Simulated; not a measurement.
**ZrTaC2: equation of state with r2SCAN**

The system is ZrTaC2.

```
Ta Zr C
1.0
     1.61628    0.93316    5.30647
    -1.61628    0.93316    5.30647
     0.00000   -1.86631    5.30647
Ta Zr C
1 1 2
Direct
  0.50000 0.50000 0.50000
  0.00000 0.00000 0.00000
  0.24528 0.24528 0.24528
  0.75472 0.75472 0.75472
```

The cell comes from a database or a generator and needn't be the stable form of this composition.

* Program: an electronic-structure code
* Task: equation of state
* Functional: r2SCAN
* Potentials or basis: built-in PAW
* Cutoff: 500 eV
* Density cutoff: 2000 eV
* k mesh: 10 × 10 × 10
* Occupations: fermi-dirac, width 0.05 eV
* Spin: no spin polarisation

- Equilibrium volume: 11.99 Å³/atom
- Bulk modulus at fixed shape and positions: 284 GPa
- Pressure derivative of the bulk modulus: 4.1

Energy against volume, from the lowest point:
```
volume (Å³/atom)  energy (meV/atom)
          11.285              40.08
          11.525              16.69
          11.765               3.66
          12.005               0.00
          12.245               4.79
          12.485              17.21
          12.725              36.53
```

All runs of the series together: 66 s on 2 threads of Arm Neoverse V2 (shared host).

Caveat: the cell was scaled at fixed shape and fractional positions, which overstates the stiffness of a crystal with free parameters, most of all of layers and chains; the PAW data sets were made with another functional, which shifts forces and pressure a little. The run has no spin-orbit coupling, so splittings on Ta are missing.
